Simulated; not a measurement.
**Ti in [Ar] 3d2 4s2: an all-electron calculation**

What are the levels of neutral titanium, how large are its shells, and how does its energy divide?

Program: a radial shooting solver on a logarithmic mesh, Libxc functionals. Level of theory: scalar-relativistic Kohn-Sham, AM05, spin-polarised, spherical densities, finite nucleus; open shells are filled with parallel spins first. These are calculated values, not measurements, unless marked.

**1. The atom as given**

* element: titanium (Z = 22)
* charge: 0
* electrons: 22
* configuration: [Ar] 3d2 4s2
* nuclear rms radius: 3.5921 fm

The outer shells:

Ti
```
[Ar] core
3d [↑ ][↑ ][  ][  ][  ]
4s [↑↓]
```

**2. The calculation**

Input:

```text
Z 22
configuration [Ar] 3d2 4s2
relativity scalar-relativistic
functional am05,am05
spin polarised
nucleus finite rms 3.5921 fm
c 137.035999084
```

What does the calculation give?

**Answer**, as computed:

| quantity | value |
| --- | --- |
| total energy | -851.90006 hartree |
| exchange-correlation share of it | 4.72 % |
| −T/E | 1.0080 |
| highest occupied level | 4s down, -4.105 eV |
| most extended occupied level | 4s down, <r> = 3.63 bohr |
| radius at density 0.001 e/bohr³ | 4.84 bohr |
| maxima of the radial density | 3 |
| ionisation energy, NIST | 6.828 (exp.) eV |

**Reading.** The radial density shows 3 maxima for 4 occupied principal shells; where shells overlap, one shows as a shoulder or not at all. −T/E is 1.008: with relativity the kinetic term as defined here no longer equals −E. Minus the highest eigenvalue, 4.105 eV, is 60 % of the tabulated ionisation energy (6.828 eV); the potential of a semilocal functional falls off too fast, so its top eigenvalue is too shallow. Open shells are spherical and high-spin; term and fine-structure splittings are not resolved.

**Sources of the measured values.**

From NIST: ionisation energy of Ti 6.82812 eV.

Timing: the run behind this took 0.12 s of wall time on one thread (processor not recorded).
